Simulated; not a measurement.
# LaGe3Ir: elastic constants

This session takes LaGe3Ir and sets out to get the elastic tensor.

Program: an electronic-structure code. Level of theory: DFT PBE, scalar-relativistic, plane waves, PAW. These are calculated values, not measurements.

1 further run of the same task is left out (set aside as unsound or not needed).

**What was measured.**

“Understanding the magnetism in noncentrosymmetric CeIrGe3: Muon spin relaxation and neutron scattering studies”, 2018, arxiv:1802.00388 reports, for a powder of LaGe3Ir: debye temperature 250 ± 2 K.

How close the calculation comes is told below.

## (1) The structure to begin with

It takes space group I4mm (No. 107, tetragonal). Conventional cell: a = 4.478 Å, b = 4.478 Å, c = 10.163 Å, α = 90.00°, β = 90.00°, γ = 90.00°. La (site symmetry 4mm) has 12 Ge at 3.27 to 3.49 Å and 5 Ir at 3.46 to 3.56 Å as nearest neighbours. Around Ge (site symmetry 2mm) lie 2 Ir at 2.48 Å and 2 Ge at 2.76 Å. Around Ge (site symmetry 4mm) lie 1 Ir at 2.42 Å and 4 Ge at 2.76 Å. Ir (site symmetry 4mm) has 5 Ge at 2.42 to 2.48 Å as nearest neighbours.

Structure file:

```xyz
5
Lattice="-2.2390 2.2390 5.0814 2.2390 -2.2390 5.0814 2.2390 2.2390 -5.0814" Properties=species:S:1:pos:R:3 pbc="T T T"
La    0.0000    0.0000    5.8865
Ge    2.2390    0.0000    3.4796
Ge    0.0000    2.2390    3.4796
Ge    0.0000    0.0000    0.0048
Ir    0.0000    0.0000    2.4246
```

It goes back to an entry of the Materials Project, which need not be the stable form.

This cell was relaxed beforehand with the same method: volume 20.38 Å³/atom, gap on the mesh none (metal).

## (2) Strained cells: the elastic tensor

Contents of input.yaml:

```yaml
crystal:
  lattice:
    - [-2.2389741858, 2.2389741858, 5.081414812]
    - [2.2389741858, -2.2389741858, 5.081414812]
    - [2.2389741858, 2.2389741858, -5.081414812]
  atoms:
    - { symbol: La, position: [0.5792173758, 0.5792173758, 0.0] }
    - { symbol: Ge, position: [0.3423890061, 0.8423890061, 0.5] }
    - { symbol: Ge, position: [0.8423890061, 0.3423890061, 0.5] }
    - { symbol: Ge, position: [0.0004677367, 0.0004677367, 0.0] }
    - { symbol: Ir, position: [0.2385743654, 0.2385743654, 0.0] }
basis:
  ecutwfc: 420
kpoints:
  mp_grid: { grid: [6, 6, 6] }
hamiltonian:
  xc: pbe
scf:
  occupations: { method: fermi_dirac, width: 0.15 }
output:
  forces: true
  stress: true
  eigenvalues: true
elastic:
  mode: relaxed_ion
  amplitude: 0.005
  stencil: two_point
```

Launch:

```
> dft run input.yaml --threads 1 --pin off --max-ram 2560MiB --backend cpu --events-out ev --progress --plain --runs-dir out
```

What it wrote:

```text
Warning: RAYON_NUM_THREADS=1 ignored (pool sized by the plan → 1); use --threads N
band count auto-derived: 45 (N_el = 70.0; filled up to band 35; 42 by the electrons, moments and atoms)
Engine: dft, x86_64-unknown-linux-gnu
Pseudopotentials: kind: paw
Pseudopotential: La, paw, valence charge 11, recommended cutoff 420 eV (normal), La.paw
Pseudopotential: Ge, paw, valence charge 14, recommended cutoff 420 eV (normal), Ge.paw
Pseudopotential: Ir, paw, valence charge 17, recommended cutoff 420 eV (normal), Ir.paw
Functional definition: PBE
  parameter kappa = 0.804
  parameter beta = 0.06672455060314922
  exchange = pbe_x(kappa = kappa, mu = beta*pi^2/3)
  correlation = pbe_c(beta = beta)
Crystal: 5 atoms, lattice volume = 101.893 Å³
Basis set: ecut = 420 eV, 1985 PW (Γ), exchange–correlation on 90×90×90 points (8 copies of the dense FFT grid, shifted against one another)
Bands: 45, of which v1, the nominal top of the filled ones, is band 35 counted from 1 (34 counted from 0)
Symmetry: 8 space group operations
Space group: I4mm (ITA 107), of the structure as read, at distance tolerance 4.7e-5 Å
k-points: 30 of 216 (time reversal used)
Non-local potential: La, projectors of the file, l = 0: 3, l = 1: 2, l = 2: 2, l = 3: 3
Non-local potential: Ge, projectors of the file, l = 0: 2, l = 1: 2, l = 2: 3, l = 3: 1
Non-local potential: Ir, projectors of the file, l = 0: 3, l = 1: 2, l = 2: 2, l = 3: 1
PAW form: soft (Blöchl's): semilocal exchange-correlation on the pseudo side does not see the compensation charge
PAW one-centre angular grid: La, 590 points (default); XC on 64 Gauss nodes
PAW one-centre angular grid: Ge, 590 points (default); XC on 64 Gauss nodes
PAW one-centre angular grid: Ir, 590 points (default); XC on 64 Gauss nodes
Initial density: superposition of atomic densities (neutral atoms: chi_scale 0, normalization atom), corrected by the library's trained network
Initial wavefunctions: pseudopotential atomic-orbital guess
Functional: x = pbe(κ = 0.804, μ = 0.2195149727645171), c = pbe(β = 0.06672455060314922)
SCF iter   1: F=—  HF=-31074.007457 eV  |F-HF|=—  |Δ(HF+E_count)|=         —  Δρ=3.28e-3  dr2=9.48e-3  ethr=1.77e-3  ⟨swp⟩=5.7  Hψ=4433  notcnv=0
preconditioner: auto → Kerker (q_TF=auto, 2.563 Å⁻¹)  [metal: Δε(μ)=0.068 eV  Ē_g=17.487 eV  σ=0.150 eV  W_gap=0.11  n_scr=32 (ndim 8)  ℏωp=28.5 eV  f_vac=0.000  D(μ)=1.81/eV (n_scr^D=10)]
SCF iter   2: F=—  HF=-31074.008472 eV  |F-HF|=—  |Δ(HF+E_count)|=   1.02e-3  Δρ=1.90e-3  dr2=3.18e-3  ethr=1.35e-5  ⟨swp⟩=2.0  Hψ=2499  notcnv=0
SCF iter   3: F=—  HF=-31074.009018 eV  |F-HF|=—  |Δ(HF+E_count)|=   5.46e-4  Δρ=7.49e-4  dr2=1.01e-3  ethr=4.55e-6  ⟨swp⟩=2.0  Hψ=1685  notcnv=0
SCF iter   4: F=—  HF=-31074.008933 eV  |F-HF|=—  |Δ(HF+E_count)|=   8.47e-5  Δρ=1.88e-4  dr2=4.79e-5  ethr=1.44e-6  ⟨swp⟩=2.0  Hψ=1644  notcnv=0
SCF iter   5: F=—  HF=-31074.008939 eV  |F-HF|=—  |Δ(HF+E_count)|=   5.40e-6  Δρ=6.45e-5  dr2=5.52e-6  ethr=6.84e-8  ⟨swp⟩=2.0  Hψ=1870  notcnv=0
SCF iter   6: F=—  HF=-31074.009043 eV  |F-HF|=—  |Δ(HF+E_count)|=   1.04e-4  Δρ=2.12e-5  dr2=6.10e-7  ethr=7.88e-9  ⟨swp⟩=2.0  Hψ=2256  notcnv=0
SCF iter   7: F=—  HF=-31074.009042 eV  |F-HF|=—  |Δ(HF+E_count)|=   2.53e-7  Δρ=1.15e-5  dr2=1.93e-7  ethr=8.71e-10  ⟨swp⟩=2.2  Hψ=2287  notcnv=0
SCF iter   8: F=—  HF=-31074.009042 eV  |F-HF|=—  |Δ(HF+E_count)|=   4.25e-8  Δρ=3.52e-6  dr2=2.30e-8  ethr=2.76e-10  ⟨swp⟩=2.0  Hψ=2250  notcnv=0
SCF iter   9: F=—  HF=-31074.009042 eV  |F-HF|=—  |Δ(HF+E_count)|=   1.35e-9  Δρ=1.20e-6  dr2=1.60e-9  ethr=3.29e-11  ⟨swp⟩=2.0  Hψ=2282  notcnv=0
SCF iter  10: F=—  HF=-31074.009042 eV  |F-HF|=—  |Δ(HF+E_count)|=  6.26e-10  Δρ=5.28e-7  dr2=2.49e-10  ethr=2.29e-12  ⟨swp⟩=2.8  Hψ=2374  notcnv=0
SCF iter  11: F=—  HF=-31074.009042 eV  |F-HF|=—  |Δ(HF+E_count)|=  1.64e-10  Δρ=1.59e-7  dr2=2.28e-11  ethr=3.56e-13 (applied; sched 1.00e-12)  ⟨swp⟩=2.6  Hψ=2356  notcnv=0
SCF iter  12: F=—  HF=-31074.009042 eV  |F-HF|=—  |Δ(HF+E_count)|=  1.46e-11  Δρ=4.18e-8  dr2=2.15e-12  ethr=3.25e-14 (applied; sched 1.00e-12)  ⟨swp⟩=2.0  Hψ=2285  notcnv=0
SCF iter  13: F=—  HF=-31074.009042 eV  |F-HF|=—  |Δ(HF+E_count)|=  3.64e-12  Δρ=1.46e-8  dr2=3.43e-13  ethr=3.07e-15 (applied; sched 1.00e-12)  ⟨swp⟩=2.0  Hψ=1953  notcnv=0
SCF iter  14: F=-31074.009042 eV  HF=-31074.009042 eV  |F-HF|=3.64e-12  |Δ(HF+E_count)|=  3.64e-12  Δρ=6.89e-9  dr2=9.00e-14  ethr=1.00e-12  ⟨swp⟩=4.0  Hψ=4620  notcnv=0
SCF 1 converged in 14 iterations: F = -31074.009042 eV  dr2 = 9.00e-14
relax step   1: F+E_penalty+E_count = -31074.00904237 eV  Δ(F+E_penalty+E_count) = +0.000e0 eV  max|allowed force component| = 4.628e-4 eV/Å  Δτ_max = 0.0000 Å  (14 SCF iters, accepted)
[... from here on, the SCF cycles and remarks between the steps are left out ...]
relax step   2: F+E_penalty+E_count = -31074.00904238 eV  Δ(F+E_penalty+E_count) = -1.867e-8 eV  max|allowed force component| = 2.898e-4 eV/Å  Δτ_max = 0.0001 Å  (12 SCF iters, accepted)
relax step   3: F+E_penalty+E_count = -31074.00904239 eV  Δ(F+E_penalty+E_count) = -9.415e-9 eV  max|allowed force component| = 3.247e-5 eV/Å  Δτ_max = 0.0000 Å  (8 SCF iters, accepted)
relax step   1: F+E_penalty+E_count = -31074.00748661 eV  Δ(F+E_penalty+E_count) = +0.000e0 eV  max|allowed force component| = 4.727e-2 eV/Å  Δτ_max = 0.0000 Å  (14 SCF iters, accepted)
relax step   2: F+E_penalty+E_count = -31074.00766980 eV  Δ(F+E_penalty+E_count) = -1.832e-4 eV  max|allowed force component| = 1.107e-2 eV/Å  Δτ_max = 0.0042 Å  (11 SCF iters, accepted)
relax step   3: F+E_penalty+E_count = -31074.00768075 eV  Δ(F+E_penalty+E_count) = -1.095e-5 eV  max|allowed force component| = 1.264e-4 eV/Å  Δτ_max = 0.0012 Å  (11 SCF iters, accepted)
relax step   4: F+E_penalty+E_count = -31074.00768075 eV  Δ(F+E_penalty+E_count) = -2.219e-9 eV  max|allowed force component| = 1.314e-5 eV/Å  Δτ_max = 0.0000 Å  (6 SCF iters, accepted)
relax step   1: F+E_penalty+E_count = -31074.00755461 eV  Δ(F+E_penalty+E_count) = +0.000e0 eV  max|allowed force component| = 4.450e-2 eV/Å  Δτ_max = 0.0000 Å  (15 SCF iters, accepted)
relax step   2: F+E_penalty+E_count = -31074.00773090 eV  Δ(F+E_penalty+E_count) = -1.763e-4 eV  max|allowed force component| = 2.267e-3 eV/Å  Δτ_max = 0.0051 Å  (11 SCF iters, accepted)
relax step   3: F+E_penalty+E_count = -31074.00773129 eV  Δ(F+E_penalty+E_count) = -3.978e-7 eV  max|allowed force component| = 3.177e-5 eV/Å  Δτ_max = 0.0002 Å  (9 SCF iters, accepted)
relax step   1: F+E_penalty+E_count = -31074.00733941 eV  Δ(F+E_penalty+E_count) = +0.000e0 eV  max|allowed force component| = 9.303e-2 eV/Å  Δτ_max = 0.0000 Å  (14 SCF iters, accepted)
relax step   2: F+E_penalty+E_count = -31074.00773776 eV  Δ(F+E_penalty+E_count) = -3.984e-4 eV  max|allowed force component| = 2.097e-2 eV/Å  Δτ_max = 0.0058 Å  (13 SCF iters, accepted)
relax step   3: F+E_penalty+E_count = -31074.00775781 eV  Δ(F+E_penalty+E_count) = -2.005e-5 eV  max|allowed force component| = 4.153e-4 eV/Å  Δτ_max = 0.0016 Å  (11 SCF iters, accepted)
relax step   4: F+E_penalty+E_count = -31074.00775781 eV  Δ(F+E_penalty+E_count) = -6.268e-9 eV  max|allowed force component| = 1.413e-5 eV/Å  Δτ_max = 0.0000 Å  (7 SCF iters, accepted)
relax step   1: F+E_penalty+E_count = -31074.00740435 eV  Δ(F+E_penalty+E_count) = +0.000e0 eV  max|allowed force component| = 8.654e-2 eV/Å  Δτ_max = 0.0000 Å  (14 SCF iters, accepted)
relax step   2: F+E_penalty+E_count = -31074.00779280 eV  Δ(F+E_penalty+E_count) = -3.885e-4 eV  max|allowed force component| = 5.810e-3 eV/Å  Δτ_max = 0.0068 Å  (13 SCF iters, accepted)
relax step   3: F+E_penalty+E_count = -31074.00779466 eV  Δ(F+E_penalty+E_count) = -1.860e-6 eV  max|allowed force component| = 9.358e-5 eV/Å  Δτ_max = 0.0005 Å  (10 SCF iters, accepted)
relax step   4: F+E_penalty+E_count = -31074.00779466 eV  Δ(F+E_penalty+E_count) = -3.529e-10 eV  max|allowed force component| = 5.712e-6 eV/Å  Δτ_max = 0.0000 Å  (5 SCF iters, accepted)
relax step   1: F+E_penalty+E_count = -31074.00856270 eV  Δ(F+E_penalty+E_count) = +0.000e0 eV  max|allowed force component| = 5.649e-2 eV/Å  Δτ_max = 0.0000 Å  (13 SCF iters, accepted)
relax step   2: F+E_penalty+E_count = -31074.00869453 eV  Δ(F+E_penalty+E_count) = -1.318e-4 eV  max|allowed force component| = 1.970e-2 eV/Å  Δτ_max = 0.0033 Å  (11 SCF iters, accepted)
relax step   3: F+E_penalty+E_count = -31074.00871237 eV  Δ(F+E_penalty+E_count) = -1.784e-5 eV  max|allowed force component| = 1.385e-3 eV/Å  Δτ_max = 0.0016 Å  (10 SCF iters, accepted)
relax step   4: F+E_penalty+E_count = -31074.00871259 eV  Δ(F+E_penalty+E_count) = -2.109e-7 eV  max|allowed force component| = 1.091e-3 eV/Å  Δτ_max = 0.0005 Å  (9 SCF iters, accepted)
relax step   5: F+E_penalty+E_count = -31074.00871272 eV  Δ(F+E_penalty+E_count) = -1.372e-7 eV  max|allowed force component| = 1.361e-5 eV/Å  Δτ_max = 0.0002 Å  (7 SCF iters, accepted)
relax step   1: F+E_penalty+E_count = -31074.00856270 eV  Δ(F+E_penalty+E_count) = +0.000e0 eV  max|allowed force component| = 5.649e-2 eV/Å  Δτ_max = 0.0000 Å  (13 SCF iters, accepted)
relax step   2: F+E_penalty+E_count = -31074.00871265 eV  Δ(F+E_penalty+E_count) = -1.500e-4 eV  max|allowed force component| = 5.693e-4 eV/Å  Δτ_max = 0.0049 Å  (11 SCF iters, accepted)
relax step   3: F+E_penalty+E_count = -31074.00871272 eV  Δ(F+E_penalty+E_count) = -6.790e-8 eV  max|allowed force component| = 1.740e-4 eV/Å  Δτ_max = 0.0002 Å  (9 SCF iters, accepted)
relax step   4: F+E_penalty+E_count = -31074.00871272 eV  Δ(F+E_penalty+E_count) = -4.482e-9 eV  max|allowed force component| = 1.978e-5 eV/Å  Δτ_max = 0.0000 Å  (7 SCF iters, accepted)
relax step   1: F+E_penalty+E_count = -31074.00866063 eV  Δ(F+E_penalty+E_count) = +0.000e0 eV  max|allowed force component| = 1.258e-4 eV/Å  Δτ_max = 0.0000 Å  (13 SCF iters, accepted)
relax step   2: F+E_penalty+E_count = -31074.00866063 eV  Δ(F+E_penalty+E_count) = -1.910e-9 eV  max|allowed force component| = 3.893e-5 eV/Å  Δτ_max = 0.0000 Å  (7 SCF iters, accepted)
relax step   1: F+E_penalty+E_count = -31074.00866063 eV  Δ(F+E_penalty+E_count) = +0.000e0 eV  max|allowed force component| = 1.258e-4 eV/Å  Δτ_max = 0.0000 Å  (13 SCF iters, accepted)
relax step   2: F+E_penalty+E_count = -31074.00866063 eV  Δ(F+E_penalty+E_count) = -1.750e-9 eV  max|allowed force component| = 4.761e-5 eV/Å  Δτ_max = 0.0000 Å  (7 SCF iters, accepted)
iter 1 solved again at ethr=1.00e-12 eV; its pass at ethr=3.10e-3 eV (dr2=9.77e-12 eV) is discarded
SCF iter   1: F=—  HF=-31074.008662 eV  |F-HF|=—  |Δ(HF+E_count)|=         —  Δρ=3.64e-8  dr2=6.53e-13  ethr=1.00e-12  ⟨swp⟩=2.4  Hψ=8610  notcnv=0
SCF iter   2: F=—  HF=-31074.008661 eV  |F-HF|=—  |Δ(HF+E_count)|=   9.25e-7  Δρ=1.81e-8  dr2=2.01e-13  ethr=9.34e-16 (applied; sched 1.00e-12)  ⟨swp⟩=3.0  Hψ=5352  notcnv=0
SCF iter   3: F=-31074.008661 eV  HF=-31074.008661 eV  |F-HF|=1.09e-11  |Δ(HF+E_count)|=  3.64e-12  Δρ=1.25e-8  dr2=8.46e-14  ethr=1.00e-12  ⟨swp⟩=3.4  Hψ=5541  notcnv=0
SCF 40 converged in 3 iterations: F = -31074.008661 eV  dr2 = 8.46e-14
SCF converged after 10 iterations
Free energy (F): -31074.009042 eV
Harris-Foulkes:  -31074.009042 eV  (|F-HF|=3.64e-12)
Internal energy: -31073.874717 eV  (E = F + TS)
E sigma→0 (E₀):  -31073.941880 eV
Entropy (-TS):   -0.134325 eV (-26.865 meV/atom)
Fermi energy:    13.784511 eV
--- Per-component energies (eV) ---
  E_band       = -520.987294
  E_kinetic    = 1150.021678
  E_local      = -9061.766867  (includes V_loc(G=0)·N_el)
  E_nonlocal   = 1423.203092
  E_hartree    = 3921.703490
  E_xc         = -635.502192
  E_vxc        = -643.551398  (∫ρ·V_xc dr)
  E_paw        = -20698.871168  (= ΣΔE_a)
  E_vpaw       = -1232.301791  (= ΣTr[D̂ρ^β])
  E_aug_tail   = 0.001013  (compensation charges beyond the density's cutoff)
  E_ewald      = -7172.663763
  E_smearing   = -0.134325  (= −TS)
  E_closure    = -0.000000  (closes the sum)
  Σ components = -31074.009042   (vs F -31074.009042, Δ=0.00e0)
--- Forces (eV/Å), atoms counted from 1 ---
  atom   1  La     0.00000000    -0.00000000    -0.00000569
  atom   2  Ge     0.00000000     0.00000000     0.00000806
  atom   3  Ge    -0.00000000    -0.00000000     0.00000806
  atom   4  Ge    -0.00000000     0.00000000     0.00002201
  atom   5  Ir    -0.00000000     0.00000000    -0.00003245
  max |Σ_I F_I| component: 9.13e-9 eV/Å
--- Stress (GPa, compression-positive) ---
        0.003028       0.000000      -0.000000
        0.000000       0.003028      -0.000000
       -0.000000       0.000000       0.003137
  P = ⅓ Tr σ = 0.0031 GPa (0.031 kbar)
--- Band table (eV; the first three rows and the last of 30) ---
  k-point 0: bands = ["-78.2449", "-35.1819", "-35.1819", "-35.1561", "-19.0413", "-10.9063", "-10.8874", "-10.8697", "-10.8684", "-10.8684", "-10.7914", "-10.7808", "-10.7659", "-10.7659", "-10.7609", "-10.6983", "-10.6771", "-10.6502", "-10.6379", "-10.6379", "-2.8742", "-2.7283", "-2.7283", "1.8070", "6.3593", "6.3745", "8.9967", "8.9967", "9.8332", "10.6568", "11.0762", "11.1891", "12.3578", "12.3578", "13.7420", "13.7420", "15.0040", "15.0562", "15.6144", "15.6343", "15.6343", "15.7667", "15.7903", "16.1689", "16.1689"]
[... 3 lines left out ...]
--- Elastic constants: 4 strain directions × 2 members + reference (group order 8) ---
  dense FFT box of the reference and of every strained cell: 45×45×45
  strains applied: 11, 33, 23, 12; error gains: componentwise 1.00 (the most a stress slope's error grows in a printed constant), spectral 1.41 (1 for all six strains in a standard setting)
  reference relaxed by the batch: 3 steps; max|allowed force component| 4.63e-4 eV/Å at the deck's positions, 3.25e-5 at the last accepted step, 3.24e-5 by the solve of record
  largest displacement 6.3e-5 Å; the constants are those of the deck's cell at these positions:
  atoms:
    - { symbol: La, position: [0.579223605390103, 0.579223605390103, 1.1316796768601927e-34] }
    - { symbol: Ge, position: [0.34238658534439137, 0.8423865853443914, 0.5] }
    - { symbol: Ge, position: [0.8423865853443914, 0.34238658534439137, 0.5] }
    - { symbol: Ge, position: [0.000468741075354125, 0.000468741075354125, -7.402959216325347e-34] }
    - { symbol: Ir, position: [0.2385719729457599, 0.2385719729457599, 6.749756932531933e-34] }
  C = ∂σ_k/∂η_j (tension-positive GPa; Voigt order 11 22 33 23 13 12):
       168.828     63.565     70.497      0.000      0.000      0.000
        63.565    168.828     70.497      0.000      0.000      0.000
        70.515     70.515    160.387     -0.000      0.000      0.000
         0.000      0.000      0.000     42.238      0.000      0.000
        -0.000      0.000      0.000      0.000     42.238      0.000
        -0.000      0.000     -0.000      0.000      0.000     49.334
  reference stress σ⁰ (GPa):     -0.003     -0.003     -0.003      0.000      0.000     -0.000
  C* (energy form; C + prestress term) asymmetry max|C*_kj − C*_jk| = 1.800e-2 GPa — a small one proves nothing (zero by symmetry where the batch's group is 432, −43m or m−3m); a large one is finite-difference/SCF noise where every solve meets its electron count
  moduli (Voigt/Reuss/Hill, GPa): K = 100.80/100.80/100.80   G = 46.33/45.98/46.15   E = 120.12   ν = 0.301
  mechanically stable: yes (min eigenvalue of sym C = 42.24 GPa)
  the stresses are not corrected for the forces that the relaxations left standing (`elastic.f_tol`)
  strain η (Voigt 11):  stress-route row diagonal C_11 = 168.83 GPa, energy-path curvature d²(F+E_count+ΔE)/dδ²/Ω₀ = 168.61 GPa
         δ    σ_11 (GPa)             F (eV)   n_scf  n_hpsi   n_pw
    -5.000e-3      -0.8582      -31074.0076808       4   25495   2004   relax 4 steps, max|allowed force component| 1.31e-5 eV/Å
     5.000e-3       0.8301      -31074.0077313       3   20070   2025   relax 3 steps, max|allowed force component| 3.18e-5 eV/Å
  strain η (Voigt 33):  stress-route row diagonal C_33 = 160.39 GPa, energy-path curvature d²(F+E_count+ΔE)/dδ²/Ω₀ = 160.27 GPa
         δ    σ_33 (GPa)             F (eV)   n_scf  n_hpsi   n_pw
    -5.000e-3      -0.8129      -31074.0077578       3   13003   2001   relax 4 steps, max|allowed force component| 1.41e-5 eV/Å
     5.000e-3       0.7910      -31074.0077947       3   13162   2029   relax 4 steps, max|allowed force component| 5.71e-6 eV/Å
  strain η (Voigt 23):  stress-route row diagonal C_44 = 42.24 GPa, energy-path curvature d²(F+E_count+ΔE)/dδ²/Ω₀ = 42.08 GPa
         δ    σ_23 (GPa)             F (eV)   n_scf  n_hpsi   n_pw
    -5.000e-3      -0.2112      -31074.0087127       3   29841   2017   relax 5 steps, max|allowed force component| 1.36e-5 eV/Å
     5.000e-3       0.2112      -31074.0087127       3   29955   2017   relax 4 steps, max|allowed force component| 1.98e-5 eV/Å
  strain η (Voigt 12):  stress-route row diagonal C_66 = 49.33 GPa, energy-path curvature d²(F+E_count+ΔE)/dδ²/Ω₀ = 49.19 GPa
         δ    σ_12 (GPa)             F (eV)   n_scf  n_hpsi   n_pw
    -5.000e-3      -0.2467      -31074.0086606       3   20115   2016   relax 2 steps, max|allowed force component| 3.89e-5 eV/Å
     5.000e-3       0.2467      -31074.0086606       3   20146   2016   relax 2 steps, max|allowed force component| 4.76e-5 eV/Å
```

It took 7.2 min on 1 thread of Intel Xeon 6975P-C (Granite Rapids), shared host; peak memory 0.66 GiB.

What follows for a polycrystal (Hill averages; density 8.947 g/cm³):

| quantity | value |
| --- | --- |
| bulk modulus B | 100.8 GPa |
| shear modulus G | 46.2 GPa |
| B/G | 2.18 |
| universal anisotropy index | 0.04 |
| sound speeds v_l, v_t | 4260, 2271 m/s |
| Debye temperature Θ | 277 K |

Young's modulus by Cartesian direction:

| direction | E (GPa) |
| --- | --- |
| (1, 0, 0) | 130 |
| (0, 1, 0) | 130 |
| (0, 0, 1) | 118 |
| (1, 1, 0) | 125 |
| (1, 0, 1) | 115 |
| (0, 1, 1) | 115 |
| (1, 1, 1) | 116 |

## (3) Results

```
                    quantity             value
 C11, C12, C44 (relaxed-ion)   169, 64, 42 GPa
 C33, C13, C66 (relaxed-ion)   160, 70, 49 GPa
B, G, E (Hill) (relaxed-ion)  101, 46, 120 GPa
 Poisson ratio (relaxed-ion)              0.30
           Debye temperature             277 K
```

In words: The tensor is positive definite (least eigenvalue 42 GPa), so the crystal resists every homogeneous strain. By Pugh's rule of thumb B/G = 2.18 (over 1.75) points to a ductile solid; the elastic response is close to isotropic. Against the measured Debye temperature of LaGe3Ir, 250 K (powder; “Understanding the magnetism in noncentrosymmetric CeIrGe3: Muon spin relaxation and neutron scattering studies”, 2018, arxiv:1802.00388), the calculated 277 K is off by +10.6 %. 2 values of this kind are on record (250 to 303 K); this one was drawn at random, those with a stated uncertainty first. Spin-orbit coupling is left out for Ir, La.
